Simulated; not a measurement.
# HfS3: a frozen normal mode

This session takes HfS3 and sets out to freeze in mode 21 at growing amplitude.

Computed with an electronic-structure code (DFT PBE+D3(BJ), scalar-relativistic, plane waves, PAW, unless a step's input says otherwise).

4 further runs of the same task are left out: 2 that didn't finish, 2 set aside as unsound or not needed.

### 1 Starting point

Symmetry: P2_1/m, No. 11, monoclinic system. Conventional cell: a = 5.055 Å, b = 3.580 Å, c = 8.899 Å, α = 90.00°, β = 97.10°, γ = 90.00°. Around Hf (site symmetry m) lie 8 S at 2.58 to 2.68 Å. S (site symmetry m) is surrounded by 1 S at 2.10 Å and 2 Hf at 2.59 Å. Around S (site symmetry m) lie 4 Hf at 2.58 to 2.68 Å.

Structure file:

```xyz
8
Lattice="5.0547 0.0000 0.0246 0.0000 3.5801 0.0000 -1.1437 0.0000 8.8254" Properties=species:S:1:pos:R:3 pbc="T T T"
Hf    0.6840    2.6851    5.8001
Hf    3.2271    0.8950    3.0499
S     4.2661    2.6851    1.4867
S    -0.3551    0.8950    7.3632
S     0.6931    0.8950    3.9362
S     3.2180    2.6851    4.9138
S     1.7408    0.8950    7.3372
S     2.1703    2.6851    1.5128
```

It goes back to an entry of the Materials Project.

This cell was relaxed beforehand with the same method: volume 19.98 Å³/atom, gap on the mesh 1.03 eV.

### 2 Zero of energy

The reference gives a free energy of -36867.3047 eV, pressure -0.01 GPa, largest force 0.005 eV/Å and gap on the mesh 1.03 eV. It was computed beforehand with the settings of the runs below.

### 3 The scan: a frozen normal mode

Mode 21 of the phonon run on this cell, counted from the lowest, is frozen in: each atom moves by x times its row below, so x is the largest displacement.

```
atom      ux     uy      uz
 Hf1   0.073  0.000   0.002
 Hf2  -0.073  0.000  -0.002
  S3   0.016  0.000  -0.057
  S4  -0.016  0.000   0.057
  S5   1.000  0.000   0.001
  S6  -1.000  0.000  -0.001
  S7  -0.014  0.000  -0.071
  S8   0.014  0.000   0.071
```

### 4 Point x = -0.200 Å

input.yaml

```yaml
crystal:
  lattice:
    - [5.0547347434, 0.0, 0.0246176575]
    - [0.0, 3.5801242995, 0.0]
    - [-1.1436772745, 0.0, 8.8253586191]
  atoms:
    - { symbol: Hf, position: [0.2809524277, 0.75, 0.6563860678] }
    - { symbol: Hf, position: [0.7190475723, 0.25, 0.3436139322] }
    - { symbol: S, position: [0.8812045884, 0.75, 0.1672845997] }
    - { symbol: S, position: [0.1187954116, 0.25, 0.8327154003] }
    - { symbol: S, position: [0.1983318728, 0.25, 0.4454434089] }
    - { symbol: S, position: [0.8016681272, 0.75, 0.5545565911] }
    - { symbol: S, position: [0.5330818879, 0.25, 0.8314963327] }
    - { symbol: S, position: [0.4669181121, 0.75, 0.1685036673] }
basis:
  ecutwfc: 420
kpoints:
  mp_grid: { grid: [6, 8, 4] }
hamiltonian:
  xc: pbe
  dispersion: d3bj
scf:
  occupations: { method: gaussian, width: 0.05 }
output:
  forces: true
  stress: true
  eigenvalues: true
```

On the command line:

```sh
dft run input.yaml --threads 2 --pin off --max-ram 5120MiB --backend cpu --events-out ev --progress --plain --runs-dir out
```

Standard output, cut to the lines that bear on the results:

```text
Warning: RAYON_NUM_THREADS=2 ignored (pool sized by the plan → 2); use --threads N
[...]
Pseudopotentials: kind: paw
Pseudopotential: Hf, paw, valence charge 26, recommended cutoff 420 eV (normal), Hf.paw
Pseudopotential: S, paw, valence charge 6, recommended cutoff 420 eV (normal), S.paw
Functional definition: PBE
[...]
Crystal: 8 atoms, lattice volume = 159.810 Å³
Basis set: ecut = 420 eV, 3087 PW (Γ), exchange–correlation on 72×48×120 points (8 copies of the dense FFT grid, shifted against one another)
Bands: 53, of which v1, the nominal top of the filled ones, is band 44 counted from 1 (43 counted from 0)
Symmetry: 4 space group operations
Space group: P21/m (ITA 11), of the structure as read, at distance tolerance 5.4e-5 Å
k-points: 70 of 192
[...]
SCF iter   1: F=—  HF=-36866.734620 eV  |F-HF|=—  |Δ(HF+E_count)|=         —  Δρ=3.63e-3  dr2=3.96e-2  ethr=1.77e-3  ⟨swp⟩=6.1  Hψ=13499  notcnv=0  defer=2
[...]
SCF iter   8: F=-36866.733921 eV  HF=-36866.733921 eV  |F-HF|=1.43e-8  |Δ(HF+E_count)|=   1.68e-7  Δρ=2.52e-6  dr2=1.48e-8  ethr=1.14e-10  ⟨swp⟩=7.6  Hψ=14234  notcnv=0
[...]
SCF converged after 8 iterations
Free energy (F): -36866.733921 eV
[...]
E sigma→0 (E₀):  -36866.733921 eV
Fermi energy:    10.195712 eV
[...]
--- Forces (eV/Å), atoms counted from 1 ---
  atom   1  Hf     1.24711639     0.00000000     0.10495325
  atom   2  Hf    -1.24711639    -0.00000000    -0.10495325
  atom   3  S      0.05622608    -0.00000000    -0.16884482
  atom   4  S     -0.05622608     0.00000000     0.16884482
  atom   5  S      2.84863436     0.00000000     0.26117101
  atom   6  S     -2.84863436    -0.00000000    -0.26117101
  atom   7  S     -0.03050064    -0.00000000    -0.18619236
  atom   8  S      0.03050064     0.00000000     0.18619236
[...]
--- Stress (GPa, compression-positive) ---
        3.322201       0.000000       0.188783
        0.000000       0.321162      -0.000000
        0.188783      -0.000000       0.006591
  P = ⅓ Tr σ = 1.2167 GPa (12.167 kbar)
--- Band table (eV; the first three rows and the last of 70) ---
[...]
```

It took 19 s on 2 threads of Intel Xeon Platinum 8375C at 2.90GHz (Ice Lake), shared host; peak memory 0.74 GiB.

### 5 Point x = 0.150 Å

input.yaml

```yaml
crystal:
  lattice:
    - [5.0547347434, 0.0, 0.0246176575]
    - [0.0, 3.5801242995, 0.0]
    - [-1.1436772745, 0.0, 8.8253586191]
  atoms:
    - { symbol: Hf, position: [0.2860040759, 0.75, 0.656437497] }
    - { symbol: Hf, position: [0.7139959241, 0.25, 0.343562503] }
    - { symbol: S, position: [0.8818051749, 0.75, 0.1650399241] }
    - { symbol: S, position: [0.1181948251, 0.25, 0.8349600759] }
    - { symbol: S, position: [0.2675365191, 0.25, 0.4452783425] }
    - { symbol: S, position: [0.7324634809, 0.75, 0.5547216575] }
    - { symbol: S, position: [0.5314666697, 0.25, 0.8286831254] }
    - { symbol: S, position: [0.4685333303, 0.75, 0.1713168746] }
basis:
  ecutwfc: 420
kpoints:
  mp_grid: { grid: [6, 8, 4] }
hamiltonian:
  xc: pbe
  dispersion: d3bj
scf:
  occupations: { method: gaussian, width: 0.05 }
output:
  forces: true
  stress: true
  eigenvalues: true
```

On the command line:

```sh
dft run input.yaml --threads 2 --pin off --max-ram 5120MiB --backend cpu --events-out ev --progress --plain --runs-dir out
```

Standard output, cut to the lines that bear on the results:

```text
[...]
SCF converged after 8 iterations
Free energy (F): -36866.988189 eV
[...]
E sigma→0 (E₀):  -36866.988189 eV
Fermi energy:    10.146702 eV
[...]
--- Forces (eV/Å), atoms counted from 1 ---
  atom   1  Hf    -0.87842103     0.00000000     0.02046118
  atom   2  Hf     0.87842103    -0.00000000    -0.02046118
  atom   3  S     -0.02869996     0.00000000     0.11222807
  atom   4  S      0.02869996    -0.00000000    -0.11222807
  atom   5  S     -2.07248204     0.00000000     0.14266862
  atom   6  S      2.07248204    -0.00000000    -0.14266862
  atom   7  S      0.03741389     0.00000000     0.15276390
  atom   8  S     -0.03741389    -0.00000000    -0.15276390
[...]
--- Stress (GPa, compression-positive) ---
        1.745467      -0.000000      -0.026748
       -0.000000       0.199981       0.000000
       -0.026748       0.000000       0.092367
  P = ⅓ Tr σ = 0.6793 GPa (6.793 kbar)
--- Band table (eV; the first three rows and the last of 70) ---
[...]
```

Wall time 19 s (2 threads of Intel Xeon Platinum 8375C at 2.90GHz (Ice Lake), shared host); peak memory 0.73 GiB.

### 6 x = -0.100 Å

input.yaml

```yaml
crystal:
  lattice:
    - [5.0547347434, 0.0, 0.0246176575]
    - [0.0, 3.5801242995, 0.0]
    - [-1.1436772745, 0.0, 8.8253586191]
  atoms:
    - { symbol: Hf, position: [0.2823957557, 0.75, 0.6564007619] }
    - { symbol: Hf, position: [0.7176042443, 0.25, 0.3435992381] }
    - { symbol: S, position: [0.8813761845, 0.75, 0.1666432638] }
    - { symbol: S, position: [0.1186238155, 0.25, 0.8333567362] }
    - { symbol: S, position: [0.2181046289, 0.25, 0.445396247] }
    - { symbol: S, position: [0.7818953711, 0.75, 0.554603753] }
    - { symbol: S, position: [0.532620397, 0.25, 0.8306925592] }
    - { symbol: S, position: [0.467379603, 0.75, 0.1693074408] }
basis:
  ecutwfc: 420
kpoints:
  mp_grid: { grid: [6, 8, 4] }
hamiltonian:
  xc: pbe
  dispersion: d3bj
scf:
  occupations: { method: gaussian, width: 0.05 }
output:
  forces: true
  stress: true
  eigenvalues: true
```

On the command line:

```sh
dft run input.yaml --threads 2 --pin off --max-ram 5120MiB --backend cpu --events-out ev --progress --plain --runs-dir out
```

Standard output, cut to the lines that bear on the results:

```text
[...]
SCF converged after 8 iterations
Free energy (F): -36867.166294 eV
[...]
E sigma→0 (E₀):  -36867.166294 eV
Fermi energy:    10.117385 eV
[...]
--- Forces (eV/Å), atoms counted from 1 ---
  atom   1  Hf     0.55712448     0.00000000     0.02670210
  atom   2  Hf    -0.55712448    -0.00000000    -0.02670210
  atom   3  S      0.02424470    -0.00000000    -0.07816974
  atom   4  S     -0.02424470     0.00000000     0.07816974
  atom   5  S      1.34771272     0.00000000     0.06767300
  atom   6  S     -1.34771272     0.00000000    -0.06767300
  atom   7  S     -0.01533243    -0.00000000    -0.09182526
  atom   8  S      0.01533243     0.00000000     0.09182526
[...]
--- Stress (GPa, compression-positive) ---
        0.844375      -0.000000       0.000062
       -0.000000       0.059023      -0.000000
        0.000062      -0.000000      -0.037000
  P = ⅓ Tr σ = 0.2888 GPa (2.888 kbar)
--- Band table (eV; the first three rows and the last of 70) ---
[...]
```

Run time: 18 s. Hardware: 2 threads of Intel Xeon Platinum 8375C at 2.90GHz (Ice Lake), shared host; peak memory 0.74 GiB.

### 7 x = 0.050 Å

input.yaml

```yaml
crystal:
  lattice:
    - [5.0547347434, 0.0, 0.0246176575]
    - [0.0, 3.5801242995, 0.0]
    - [-1.1436772745, 0.0, 8.8253586191]
  atoms:
    - { symbol: Hf, position: [0.2845607478, 0.75, 0.6564228029] }
    - { symbol: Hf, position: [0.7154392522, 0.25, 0.3435771971] }
    - { symbol: S, position: [0.8816335788, 0.75, 0.16568126] }
    - { symbol: S, position: [0.1183664212, 0.25, 0.83431874] }
    - { symbol: S, position: [0.247763763, 0.25, 0.4453255043] }
    - { symbol: S, position: [0.752236237, 0.75, 0.5546744957] }
    - { symbol: S, position: [0.5319281606, 0.25, 0.8294868989] }
    - { symbol: S, position: [0.4680718394, 0.75, 0.1705131011] }
basis:
  ecutwfc: 420
kpoints:
  mp_grid: { grid: [6, 8, 4] }
hamiltonian:
  xc: pbe
  dispersion: d3bj
scf:
  occupations: { method: gaussian, width: 0.05 }
output:
  forces: true
  stress: true
  eigenvalues: true
```

On the command line:

```sh
dft run input.yaml --threads 2 --pin off --max-ram 5120MiB --backend cpu --events-out ev --progress --plain --runs-dir out
```

Standard output, cut to the lines that bear on the results:

```text
[...]
SCF converged after 8 iterations
Free energy (F): -36867.270151 eV
[...]
E sigma→0 (E₀):  -36867.270151 eV
Fermi energy:    10.090623 eV
[...]
--- Forces (eV/Å), atoms counted from 1 ---
  atom   1  Hf    -0.27160242    -0.00000000    -0.00409816
  atom   2  Hf     0.27160242     0.00000000     0.00409816
  atom   3  S     -0.00981035     0.00000000     0.03740121
  atom   4  S      0.00981035    -0.00000000    -0.03740121
  atom   5  S     -0.66639390     0.00000000     0.01931099
  atom   6  S      0.66639390    -0.00000000    -0.01931099
  atom   7  S      0.01160739     0.00000000     0.04865979
  atom   8  S     -0.01160739    -0.00000000    -0.04865979
[...]
--- Stress (GPa, compression-positive) ---
        0.169483      -0.000000       0.016599
       -0.000000       0.016097       0.000000
        0.016600       0.000000       0.013674
  P = ⅓ Tr σ = 0.0664 GPa (0.664 kbar)
--- Band table (eV; the first three rows and the last of 70) ---
[...]
```

Wall time 19 s (2 threads of Intel Xeon Platinum 8375C at 2.90GHz (Ice Lake), shared host); peak memory 0.74 GiB.

### 8 x = 0.200 Å

input.yaml

```yaml
crystal:
  lattice:
    - [5.0547347434, 0.0, 0.0246176575]
    - [0.0, 3.5801242995, 0.0]
    - [-1.1436772745, 0.0, 8.8253586191]
  atoms:
    - { symbol: Hf, position: [0.2867257399, 0.75, 0.656444844] }
    - { symbol: Hf, position: [0.7132742601, 0.25, 0.343555156] }
    - { symbol: S, position: [0.881890973, 0.75, 0.1647192561] }
    - { symbol: S, position: [0.118109027, 0.25, 0.8352807439] }
    - { symbol: S, position: [0.2774228972, 0.25, 0.4452547615] }
    - { symbol: S, position: [0.7225771028, 0.75, 0.5547452385] }
    - { symbol: S, position: [0.5312359243, 0.25, 0.8282812387] }
    - { symbol: S, position: [0.4687640757, 0.75, 0.1717187613] }
basis:
  ecutwfc: 420
kpoints:
  mp_grid: { grid: [6, 8, 4] }
hamiltonian:
  xc: pbe
  dispersion: d3bj
scf:
  occupations: { method: gaussian, width: 0.05 }
output:
  forces: true
  stress: true
  eigenvalues: true
```

On the command line:

```sh
dft run input.yaml --threads 2 --pin off --max-ram 5120MiB --backend cpu --events-out ev --progress --plain --runs-dir out
```

Standard output, cut to the lines that bear on the results:

```text
Warning: RAYON_NUM_THREADS=2 ignored (pool sized by the plan → 2); use --threads N
[...]
[... 4 set-up lines as earlier in the session ...]
[...]
Crystal: 8 atoms, lattice volume = 159.810 Å³
Basis set: ecut = 420 eV, 3087 PW (Γ), exchange–correlation on 72×48×120 points (8 copies of the dense FFT grid, shifted against one another)
Bands: 53, of which v1, the nominal top of the filled ones, is band 44 counted from 1 (43 counted from 0)
[... 2 set-up lines as earlier in the session ...]
k-points: 70 of 192
[...]
SCF iter   1: F=—  HF=-36866.732931 eV  |F-HF|=—  |Δ(HF+E_count)|=         —  Δρ=3.60e-3  dr2=3.50e-2  ethr=1.77e-3  ⟨swp⟩=6.0  Hψ=13557  notcnv=0  defer=2
[...]
SCF iter   8: F=-36866.732775 eV  HF=-36866.732775 eV  |F-HF|=1.54e-8  |Δ(HF+E_count)|=   2.41e-7  Δρ=2.59e-6  dr2=1.72e-8  ethr=1.14e-10  ⟨swp⟩=7.8  Hψ=14123  notcnv=0
[...]
SCF converged after 8 iterations
Free energy (F): -36866.732775 eV
[...]
E sigma→0 (E₀):  -36866.732775 eV
Fermi energy:    10.168938 eV
[...]
--- Forces (eV/Å), atoms counted from 1 ---
  atom   1  Hf    -1.24722431     0.00000000     0.05512922
  atom   2  Hf     1.24722431    -0.00000000    -0.05512922
  atom   3  S     -0.03805750     0.00000000     0.15128898
  atom   4  S      0.03805750    -0.00000000    -0.15128898
  atom   5  S     -2.84982853     0.00000000     0.25348243
  atom   6  S      2.84982853    -0.00000000    -0.25348243
  atom   7  S      0.05412992     0.00000000     0.21039633
  atom   8  S     -0.05412992    -0.00000000    -0.21039633
[...]
--- Stress (GPa, compression-positive) ---
        3.152149      -0.000000      -0.132185
       -0.000000       0.369992       0.000000
       -0.132185       0.000000       0.166075
  P = ⅓ Tr σ = 1.2294 GPa (12.294 kbar)
--- Band table (eV; the first three rows and the last of 70) ---
[...]
```

Run time: 15 s. Hardware: 2 threads of Intel Xeon Platinum 8375C at 2.90GHz (Ice Lake), shared host; peak memory 0.74 GiB.

### 9 Point x = -0.150 Å

input.yaml

```yaml
crystal:
  lattice:
    - [5.0547347434, 0.0, 0.0246176575]
    - [0.0, 3.5801242995, 0.0]
    - [-1.1436772745, 0.0, 8.8253586191]
  atoms:
    - { symbol: Hf, position: [0.2816740917, 0.75, 0.6563934148] }
    - { symbol: Hf, position: [0.7183259083, 0.25, 0.3436065852] }
    - { symbol: S, position: [0.8812903865, 0.75, 0.1669639317] }
    - { symbol: S, position: [0.1187096135, 0.25, 0.8330360683] }
    - { symbol: S, position: [0.2082182509, 0.25, 0.4454198279] }
    - { symbol: S, position: [0.7917817491, 0.75, 0.5545801721] }
    - { symbol: S, position: [0.5328511425, 0.25, 0.831094446] }
    - { symbol: S, position: [0.4671488575, 0.75, 0.168905554] }
basis:
  ecutwfc: 420
kpoints:
  mp_grid: { grid: [6, 8, 4] }
hamiltonian:
  xc: pbe
  dispersion: d3bj
scf:
  occupations: { method: gaussian, width: 0.05 }
output:
  forces: true
  stress: true
  eigenvalues: true
```

On the command line:

```sh
dft run input.yaml --threads 2 --pin off --max-ram 5120MiB --backend cpu --events-out ev --progress --plain --runs-dir out
```

Standard output, cut to the lines that bear on the results:

```text
Warning: RAYON_NUM_THREADS=2 ignored (pool sized by the plan → 2); use --threads N
[...]
[... 4 set-up lines as earlier in the session ...]
[...]
Crystal: 8 atoms, lattice volume = 159.810 Å³
Basis set: ecut = 420 eV, 3087 PW (Γ), exchange–correlation on 72×48×120 points (8 copies of the dense FFT grid, shifted against one another)
Bands: 53, of which v1, the nominal top of the filled ones, is band 44 counted from 1 (43 counted from 0)
[... 2 set-up lines as earlier in the session ...]
k-points: 70 of 192
[...]
SCF iter   1: F=—  HF=-36866.989676 eV  |F-HF|=—  |Δ(HF+E_count)|=         —  Δρ=3.61e-3  dr2=3.83e-2  ethr=1.77e-3  ⟨swp⟩=6.1  Hψ=13540  notcnv=0  defer=2
[...]
SCF iter   8: F=-36866.989128 eV  HF=-36866.989128 eV  |F-HF|=1.45e-8  |Δ(HF+E_count)|=   1.54e-7  Δρ=2.55e-6  dr2=1.50e-8  ethr=1.14e-10  ⟨swp⟩=7.8  Hψ=14357  notcnv=0
[...]
SCF converged after 8 iterations
Free energy (F): -36866.989128 eV
[...]
E sigma→0 (E₀):  -36866.989128 eV
Fermi energy:    10.166429 eV
[...]
--- Forces (eV/Å), atoms counted from 1 ---
  atom   1  Hf     0.87745312     0.00000000     0.05730042
  atom   2  Hf    -0.87745312    -0.00000000    -0.05730042
  atom   3  S      0.03900332    -0.00000000    -0.12164122
  atom   4  S     -0.03900332     0.00000000     0.12164122
  atom   5  S      2.07010602     0.00000000     0.14732723
  atom   6  S     -2.07010602     0.00000000    -0.14732723
  atom   7  S     -0.02296217    -0.00000000    -0.13847643
  atom   8  S      0.02296217     0.00000000     0.13847643
[...]
--- Stress (GPa, compression-positive) ---
        1.878571       0.000000       0.059321
        0.000000       0.162210      -0.000000
        0.059321      -0.000000      -0.029752
  P = ⅓ Tr σ = 0.6703 GPa (6.703 kbar)
--- Band table (eV; the first three rows and the last of 70) ---
[...]
```

Wall time 15 s (2 threads of Intel Xeon Platinum 8375C at 2.90GHz (Ice Lake), shared host); peak memory 0.74 GiB.

(Continued in part 2 of 2.)
